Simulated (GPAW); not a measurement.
# Mg3TiO4 (Pm-3m) in GPAW: further runs

Runs on Mg3TiO4. Level: PBEsol. Tasks: relaxation of cell and atoms.

Everything below comes from runs of GPAW 26.7.0. Logs are shortened: lines on timing, memory, paths and dates and some standing lists are left out, and cuts for length are marked. The log counts tension as positive stress, the text compression.

### Step 1. The crystal as given

It takes space group Pm-3m (No. 221, cubic). The conventional cell has a = 4.314 Å, b = 4.314 Å, c = 4.314 Å, α = 90.00°, β = 90.00°, γ = 90.00°. Around Ti (site symmetry m-3m) lie 6 O at 2.16 Å. Around Mg (site symmetry 4/mmm) lie 6 O at 2.16 Å. O (site symmetry 4/mmm) is surrounded by 2 Ti at 2.16 Å and 4 Mg at 2.16 Å. O (site symmetry m-3m) has 6 Mg at 2.16 Å as nearest neighbours.

The cell comes from a database or a generator and needn't be the stable form of this composition.

### Step 2. Relaxation of cell and atoms, PBEsol

File run.py:

```python
from ase import Atoms
from ase.filters import FrechetCellFilter
from ase.io import write
from ase.optimize import BFGS
from gpaw import GPAW, PW, setup_paths

setup_paths.insert(0, '.')

atoms = Atoms(['Ti', 'Mg', 'Mg', 'Mg', 'O', 'O', 'O', 'O'],
              cell=[[4.31365886, 0.0, 0.0],
                    [0.0, 4.31365886, 0.0],
                    [0.0, 0.0, 4.31365886]],
              scaled_positions=[[0.0, 0.0, 0.0],
                                [0.5, 0.5, 0.0],
                                [0.5, 0.0, 0.5],
                                [0.0, 0.5, 0.5],
                                [0.0, 0.5, 0.0],
                                [0.0, 0.0, 0.5],
                                [0.5, 0.5, 0.5],
                                [0.5, 0.0, 0.0]],
              pbc=True)

calc = GPAW(mode=PW(800),
            xc='PBEsol',
            kpts={'size': (5, 5, 5), 'gamma': True},
            occupations={'name': 'fermi-dirac', 'width': 0.05},
            nbands=55,
            convergence={'density': 1e-05, 'forces': 0.0001},
            maxiter=150,
            txt='gpaw.txt')
atoms.calc = calc
opt = BFGS(FrechetCellFilter(atoms), trajectory='relax.traj', logfile='-')
done = opt.run(fmax=0.02, steps=60)
calc.write('gs.gpw')
write('result.traj', atoms)
print('Converged:', done)
print('Cell:', atoms.cell.cellpar().round(4))
print('Volume:', round(atoms.get_volume(), 4))
print(atoms.get_scaled_positions().round(5))
```

Potentials or basis: PAW data sets generated in the run's folder for this functional, pw.

Launch:

```bash
> gpaw-setup -f PBEsol Mg O Ti
> OMP_NUM_THREADS=1 python run.py
```

gpaw.txt:

```text
__  _  _
 | _ |_)|_||  |
 |__||  | ||/\| - 26.7.0

Input parameters:
  mode=PW(ecut=800.0),
  convergence={'density': 1e-05, 'forces': 0.0001},
  kpts=MonkhorstPack(size=(5, 5, 5), gamma=True),
  maxiter=150,
  nbands=55,
  occupations=Occupations(name='fermi-dirac', width=0.05),
  xc=XC(name='PBEsol')

Diagonalizing LCAO Hamiltonian
Converting LCAO to pw mode
    .----------.
   /|          |
  / |          |
 *  |          |
 |Mg|   O      |
 |  .----------.
 O /  Mg      /
 |/     Mg   /
 Ti---O-----*

Atoms  # Å, Bohr magnetons
|   | symbol |        x |        y |        z |    initial magnetic moments |
|---|--------|----------|----------|----------|-----------------------------|
| 0 |     Ti | 0.000000 | 0.000000 | 0.000000 | ( 0.0000,  0.0000,  0.0000) |
| 1 |     Mg | 2.156829 | 2.156829 | 0.000000 | ( 0.0000,  0.0000,  0.0000) |
| 2 |     Mg | 2.156829 | 0.000000 | 2.156829 | ( 0.0000,  0.0000,  0.0000) |
| 3 |     Mg | 0.000000 | 2.156829 | 2.156829 | ( 0.0000,  0.0000,  0.0000) |
| 4 |      O | 0.000000 | 2.156829 | 0.000000 | ( 0.0000,  0.0000,  0.0000) |
| 5 |      O | 0.000000 | 0.000000 | 2.156829 | ( 0.0000,  0.0000,  0.0000) |
| 6 |      O | 2.156829 | 2.156829 | 2.156829 | ( 0.0000,  0.0000,  0.0000) |
| 7 |      O | 2.156829 | 0.000000 | 0.000000 | ( 0.0000,  0.0000,  0.0000) |

Unit cell  # Å
| periodic |        x |        y |        z |  lengths |    angles |
|----------|----------|----------|----------|----------|-----------|
|      yes | 4.313659 | 0.000000 | 0.000000 | 4.313659 | 90.000000 |
|      yes | 0.000000 | 4.313659 | 0.000000 | 4.313659 | 90.000000 |
|      yes | 0.000000 | 0.000000 | 4.313659 | 4.313659 | 90.000000 |

Number of symmetries: 48
Symmetry operations  # r_c * U_cc + t_c -> r_c
|    | kind |            matrix            |
|----|------|------------------------------|
|  0 |  E   |  1, 0, 0,  0, 1, 0,  0, 0, 1 |
|  1 |  σ   |  1, 0, 0,  0, 1, 0,  0, 0,-1 |
|  2 |  σ   |  1, 0, 0,  0, 0, 1,  0, 1, 0 |
|  3 |  C4  |  1, 0, 0,  0, 0, 1,  0,-1, 0 |
|  4 |  C4  |  1, 0, 0,  0, 0,-1,  0, 1, 0 |
|  5 |  σ   |  1, 0, 0,  0, 0,-1,  0,-1, 0 |
|  6 |  σ   |  1, 0, 0,  0,-1, 0,  0, 0, 1 |
|  7 |  C2  |  1, 0, 0,  0,-1, 0,  0, 0,-1 |
|  8 |  σ   |  0, 1, 0,  1, 0, 0,  0, 0, 1 |
|  9 |  C2  |  0, 1, 0,  1, 0, 0,  0, 0,-1 |
| 10 |  C3  |  0, 1, 0,  0, 0, 1,  1, 0, 0 |
| 11 |  S6  |  0, 1, 0,  0, 0, 1, -1, 0, 0 |
| 12 |  S6  |  0, 1, 0,  0, 0,-1,  1, 0, 0 |
| 13 |  C3  |  0, 1, 0,  0, 0,-1, -1, 0, 0 |
[... 244 lines left out ...]
|         42 |        15.936 |     0.000 |
|         43 |        17.156 |     0.000 |
|        ... |               |           |
|         54 |        23.902 |     0.000 |

No gap
No difference between direct/indirect transitions

Stress tensor  # eV/Ang^3
|         x |         y |        z |
|-----------|-----------|----------|
|  0.046655 | -0.000000 | 0.000000 |
| -0.000000 |  0.046655 | 0.000000 |
|  0.000000 |  0.000000 | 0.046655 |

Forces  # eV/Ang
|        x |        y |        z |
|----------|----------|----------|
|  0.00000 |  0.00000 |  0.00000 |  # Ti   0
|  0.00000 |  0.00000 | -0.00000 |  # Mg   1
|  0.00000 | -0.00000 |  0.00000 |  # Mg   2
| -0.00000 | -0.00000 |  0.00000 |  # Mg   3
| -0.00000 |  0.00000 |  0.00000 |  # O    4
| -0.00000 |  0.00000 |  0.00000 |  # O    5
|  0.00000 |  0.00000 |  0.00000 |  # O    6
|  0.00000 | -0.00000 |  0.00000 |  # O    7

Interpolating wave functions to new cell

         Mg   O
       O    Mg

         O    Mg
       Ti   O

Atoms  # Å, Bohr magnetons
|   | symbol |         x |        y |         z |    initial magnetic moments |
|---|--------|-----------|----------|-----------|-----------------------------|
| 0 |     Ti |  0.000000 | 0.000000 |  0.000000 | ( 0.0000,  0.0000,  0.0000) |
| 1 |     Mg |  2.155027 | 2.155027 | -0.000000 | ( 0.0000,  0.0000,  0.0000) |
| 2 |     Mg |  2.155027 | 0.000000 |  2.155027 | ( 0.0000,  0.0000,  0.0000) |
| 3 |     Mg |  0.000000 | 2.155027 |  2.155027 | ( 0.0000,  0.0000,  0.0000) |
| 4 |      O |  0.000000 | 2.155027 |  0.000000 | ( 0.0000,  0.0000,  0.0000) |
| 5 |      O | -0.000000 | 0.000000 |  2.155027 | ( 0.0000,  0.0000,  0.0000) |
| 6 |      O |  2.155027 | 2.155027 |  2.155027 | ( 0.0000,  0.0000,  0.0000) |
| 7 |      O |  2.155027 | 0.000000 |  0.000000 | ( 0.0000,  0.0000,  0.0000) |

Unit cell  # Å
| periodic |        x |        y |        z |  lengths |    angles |
|----------|----------|----------|----------|----------|-----------|
|      yes | 4.310055 | 0.000000 | 0.000000 | 4.310055 | 90.000000 |
|      yes | 0.000000 | 4.310055 | 0.000000 | 4.310055 | 90.000000 |
|      yes | 0.000000 | 0.000000 | 4.310055 | 4.310055 | 90.000000 |

Number of symmetries: 48
Symmetry operations  # r_c * U_cc + t_c -> r_c
|    | kind |            matrix            |
|----|------|------------------------------|
|  0 |  E   |  1, 0, 0,  0, 1, 0,  0, 0, 1 |
|  1 |  σ   |  1, 0, 0,  0, 1, 0,  0, 0,-1 |
|  2 |  σ   |  1, 0, 0,  0, 0, 1,  0, 1, 0 |
|  3 |  C4  |  1, 0, 0,  0, 0, 1,  0,-1, 0 |
|  4 |  C4  |  1, 0, 0,  0, 0,-1,  0, 1, 0 |
|  5 |  σ   |  1, 0, 0,  0, 0,-1,  0,-1, 0 |
|  6 |  σ   |  1, 0, 0,  0,-1, 0,  0, 0, 1 |
|  7 |  C2  |  1, 0, 0,  0,-1, 0,  0, 0,-1 |
|  8 |  σ   |  0, 1, 0,  1, 0, 0,  0, 0, 1 |
|  9 |  C2  |  0, 1, 0,  1, 0, 0,  0, 0,-1 |
| 10 |  C3  |  0, 1, 0,  0, 0, 1,  1, 0, 0 |
| 11 |  S6  |  0, 1, 0,  0, 0, 1, -1, 0, 0 |
| 12 |  S6  |  0, 1, 0,  0, 0,-1,  1, 0, 0 |
| 13 |  C3  |  0, 1, 0,  0, 0,-1, -1, 0, 0 |
[... 269 lines left out ...]
         Mg   O
       O    Mg

         O    Mg
       Ti   O

Atoms  # Å, Bohr magnetons
|   | symbol |         x |         y |         z |    initial magnetic moments |
|---|--------|-----------|-----------|-----------|-----------------------------|
| 0 |     Ti |  0.000000 | -0.000000 | -0.000000 | ( 0.0000,  0.0000,  0.0000) |
| 1 |     Mg |  2.116050 |  2.116050 | -0.000000 | ( 0.0000,  0.0000,  0.0000) |
| 2 |     Mg |  2.116050 | -0.000000 |  2.116050 | ( 0.0000,  0.0000,  0.0000) |
| 3 |     Mg | -0.000000 |  2.116050 |  2.116050 | ( 0.0000,  0.0000,  0.0000) |
| 4 |      O | -0.000000 |  2.116050 | -0.000000 | ( 0.0000,  0.0000,  0.0000) |
| 5 |      O | -0.000000 | -0.000000 |  2.116050 | ( 0.0000,  0.0000,  0.0000) |
| 6 |      O |  2.116050 |  2.116050 |  2.116050 | ( 0.0000,  0.0000,  0.0000) |
| 7 |      O |  2.116050 | -0.000000 | -0.000000 | ( 0.0000,  0.0000,  0.0000) |

Unit cell  # Å
| periodic |         x |         y |        z |  lengths |    angles |
|----------|-----------|-----------|----------|----------|-----------|
|      yes |  4.232101 | -0.000000 | 0.000000 | 4.232101 | 90.000000 |
|      yes | -0.000000 |  4.232101 | 0.000000 | 4.232101 | 90.000000 |
|      yes |  0.000000 | -0.000000 | 4.232101 | 4.232101 | 90.000000 |

Number of symmetries: 48
Symmetry operations  # r_c * U_cc + t_c -> r_c
|    | kind |            matrix            |
|----|------|------------------------------|
|  0 |  E   |  1, 0, 0,  0, 1, 0,  0, 0, 1 |
|  1 |  σ   |  1, 0, 0,  0, 1, 0,  0, 0,-1 |
|  2 |  σ   |  1, 0, 0,  0, 0, 1,  0, 1, 0 |
|  3 |  C4  |  1, 0, 0,  0, 0, 1,  0,-1, 0 |
|  4 |  C4  |  1, 0, 0,  0, 0,-1,  0, 1, 0 |
|  5 |  σ   |  1, 0, 0,  0, 0,-1,  0,-1, 0 |
|  6 |  σ   |  1, 0, 0,  0,-1, 0,  0, 0, 1 |
|  7 |  C2  |  1, 0, 0,  0,-1, 0,  0, 0,-1 |
|  8 |  σ   |  0, 1, 0,  1, 0, 0,  0, 0, 1 |
|  9 |  C2  |  0, 1, 0,  1, 0, 0,  0, 0,-1 |
| 10 |  C3  |  0, 1, 0,  0, 0, 1,  1, 0, 0 |
| 11 |  S6  |  0, 1, 0,  0, 0, 1, -1, 0, 0 |
| 12 |  S6  |  0, 1, 0,  0, 0,-1,  1, 0, 0 |
| 13 |  C3  |  0, 1, 0,  0, 0,-1, -1, 0, 0 |
[... 242 lines left out ...]
|         42 |        16.735 |     0.000 |
|         43 |        18.276 |     0.000 |
|        ... |               |           |
|         54 |        25.341 |     0.000 |

No gap
No difference between direct/indirect transitions

Stress tensor  # eV/Ang^3
|         x |         y |         z |
|-----------|-----------|-----------|
| -0.005714 | -0.000000 |  0.000000 |
| -0.000000 | -0.005714 |  0.000000 |
|  0.000000 |  0.000000 | -0.005714 |

Forces  # eV/Ang
|        x |        y |       z |
|----------|----------|---------|
|  0.00000 |  0.00000 | 0.00000 |  # Ti   0
|  0.00000 | -0.00000 | 0.00000 |  # Mg   1
|  0.00000 | -0.00000 | 0.00000 |  # Mg   2
| -0.00000 |  0.00000 | 0.00000 |  # Mg   3
| -0.00000 |  0.00000 | 0.00000 |  # O    4
| -0.00000 |  0.00000 | 0.00000 |  # O    5
|  0.00000 |  0.00000 | 0.00000 |  # O    6
|  0.00000 |  0.00000 | 0.00000 |  # O    7

Interpolating wave functions to new cell

         Mg   O
       O    Mg

         O    Mg
       Ti   O

Atoms  # Å, Bohr magnetons
|   | symbol |         x |         y |         z |    initial magnetic moments |
|---|--------|-----------|-----------|-----------|-----------------------------|
| 0 |     Ti |  0.000000 | -0.000000 | -0.000000 | ( 0.0000,  0.0000,  0.0000) |
| 1 |     Mg |  2.120222 |  2.120222 | -0.000000 | ( 0.0000,  0.0000,  0.0000) |
| 2 |     Mg |  2.120222 | -0.000000 |  2.120222 | ( 0.0000,  0.0000,  0.0000) |
| 3 |     Mg | -0.000000 |  2.120222 |  2.120222 | ( 0.0000,  0.0000,  0.0000) |
| 4 |      O | -0.000000 |  2.120222 | -0.000000 | ( 0.0000,  0.0000,  0.0000) |
| 5 |      O | -0.000000 | -0.000000 |  2.120222 | ( 0.0000,  0.0000,  0.0000) |
| 6 |      O |  2.120222 |  2.120222 |  2.120222 | ( 0.0000,  0.0000,  0.0000) |
| 7 |      O |  2.120222 | -0.000000 | -0.000000 | ( 0.0000,  0.0000,  0.0000) |

Unit cell  # Å
| periodic |         x |         y |         z |  lengths |    angles |
|----------|-----------|-----------|-----------|----------|-----------|
|      yes |  4.240444 | -0.000000 | -0.000000 | 4.240444 | 90.000000 |
|      yes | -0.000000 |  4.240444 |  0.000000 | 4.240444 | 90.000000 |
|      yes | -0.000000 |  0.000000 |  4.240444 | 4.240444 | 90.000000 |

Number of symmetries: 48
Symmetry operations  # r_c * U_cc + t_c -> r_c
|    | kind |            matrix            |
|----|------|------------------------------|
|  0 |  E   |  1, 0, 0,  0, 1, 0,  0, 0, 1 |
|  1 |  σ   |  1, 0, 0,  0, 1, 0,  0, 0,-1 |
|  2 |  σ   |  1, 0, 0,  0, 0, 1,  0, 1, 0 |
|  3 |  C4  |  1, 0, 0,  0, 0, 1,  0,-1, 0 |
|  4 |  C4  |  1, 0, 0,  0, 0,-1,  0, 1, 0 |
|  5 |  σ   |  1, 0, 0,  0, 0,-1,  0,-1, 0 |
|  6 |  σ   |  1, 0, 0,  0,-1, 0,  0, 0, 1 |
|  7 |  C2  |  1, 0, 0,  0,-1, 0,  0, 0,-1 |
|  8 |  σ   |  0, 1, 0,  1, 0, 0,  0, 0, 1 |
|  9 |  C2  |  0, 1, 0,  1, 0, 0,  0, 0,-1 |
| 10 |  C3  |  0, 1, 0,  0, 0, 1,  1, 0, 0 |
| 11 |  S6  |  0, 1, 0,  0, 0, 1, -1, 0, 0 |
| 12 |  S6  |  0, 1, 0,  0, 0,-1,  1, 0, 0 |
| 13 |  C3  |  0, 1, 0,  0, 0,-1, -1, 0, 0 |
[... 255 lines left out ...]
Forces  # eV/Ang
|        x |        y |        z |
|----------|----------|----------|
|  0.00000 | -0.00000 |  0.00000 |  # Ti   0
|  0.00000 |  0.00000 |  0.00000 |  # Mg   1
|  0.00000 | -0.00000 |  0.00000 |  # Mg   2
|  0.00000 |  0.00000 | -0.00000 |  # Mg   3
|  0.00000 |  0.00000 |  0.00000 |  # O    4
| -0.00000 |  0.00000 |  0.00000 |  # O    5
| -0.00000 | -0.00000 |  0.00000 |  # O    6
|  0.00000 |  0.00000 |  0.00000 |  # O    7

# Writing to gs.gpw (mode='')
```

Wall time 2.8 min (1 thread of Arm Neoverse V2, shared host); peak memory 0.3 GiB.

What came out:

```
Free energy                            : -54.6363 eV
Relaxed volume                         : 9.53 Å³/atom
Relaxed cell                           : a = 4.240 Å, b = 4.240 Å, c = 4.240 Å, α = 90.00°, β = 90.00°, γ = 90.00°
Space group after relaxing (to 0.05 Å) : Pm-3m (No. 221)
Energy gained by relaxing              : 12.4 meV/atom
Ionic steps                            : 4
Pressure after relaxing                : -0.1 GPa
Band gap on the k mesh                 : none (metal or under the smearing width)
```

The path:
| step | energy change (eV) | largest force (eV/Å) | pressure (GPa) | volume (Å³) |
| --- | --- | --- | --- | --- |
| 1 | 0.0000 | 0.0000 | -7.47 | 80.27 |
| 2 | -0.0090 | 0.0000 | -7.17 | 80.07 |
| 3 | -0.0973 | 0.0000 | 0.92 | 75.80 |
| 4 | -0.0989 | 0.0000 | -0.11 | 76.25 |

Final structure:
```xyz
8
Lattice="4.2404 0.0000 0.0000 0.0000 4.2404 0.0000 0.0000 0.0000 4.2404" Properties=species:S:1:pos:R:3 pbc="T T T"
Ti    0.0000    0.0000    0.0000
Mg    2.1202    2.1202    0.0000
Mg    2.1202    0.0000    2.1202
Mg    0.0000    2.1202    2.1202
O     0.0000    2.1202    0.0000
O     0.0000    0.0000    2.1202
O     2.1202    2.1202    2.1202
O     2.1202    0.0000    0.0000
```

Caveat: the real-space grid changes only in steps as the cell moves; semilocal functionals often make such compounds metallic where correlation or magnetic order opens a gap, which also shifts bond lengths.

(Continued in part 2 of 2.)
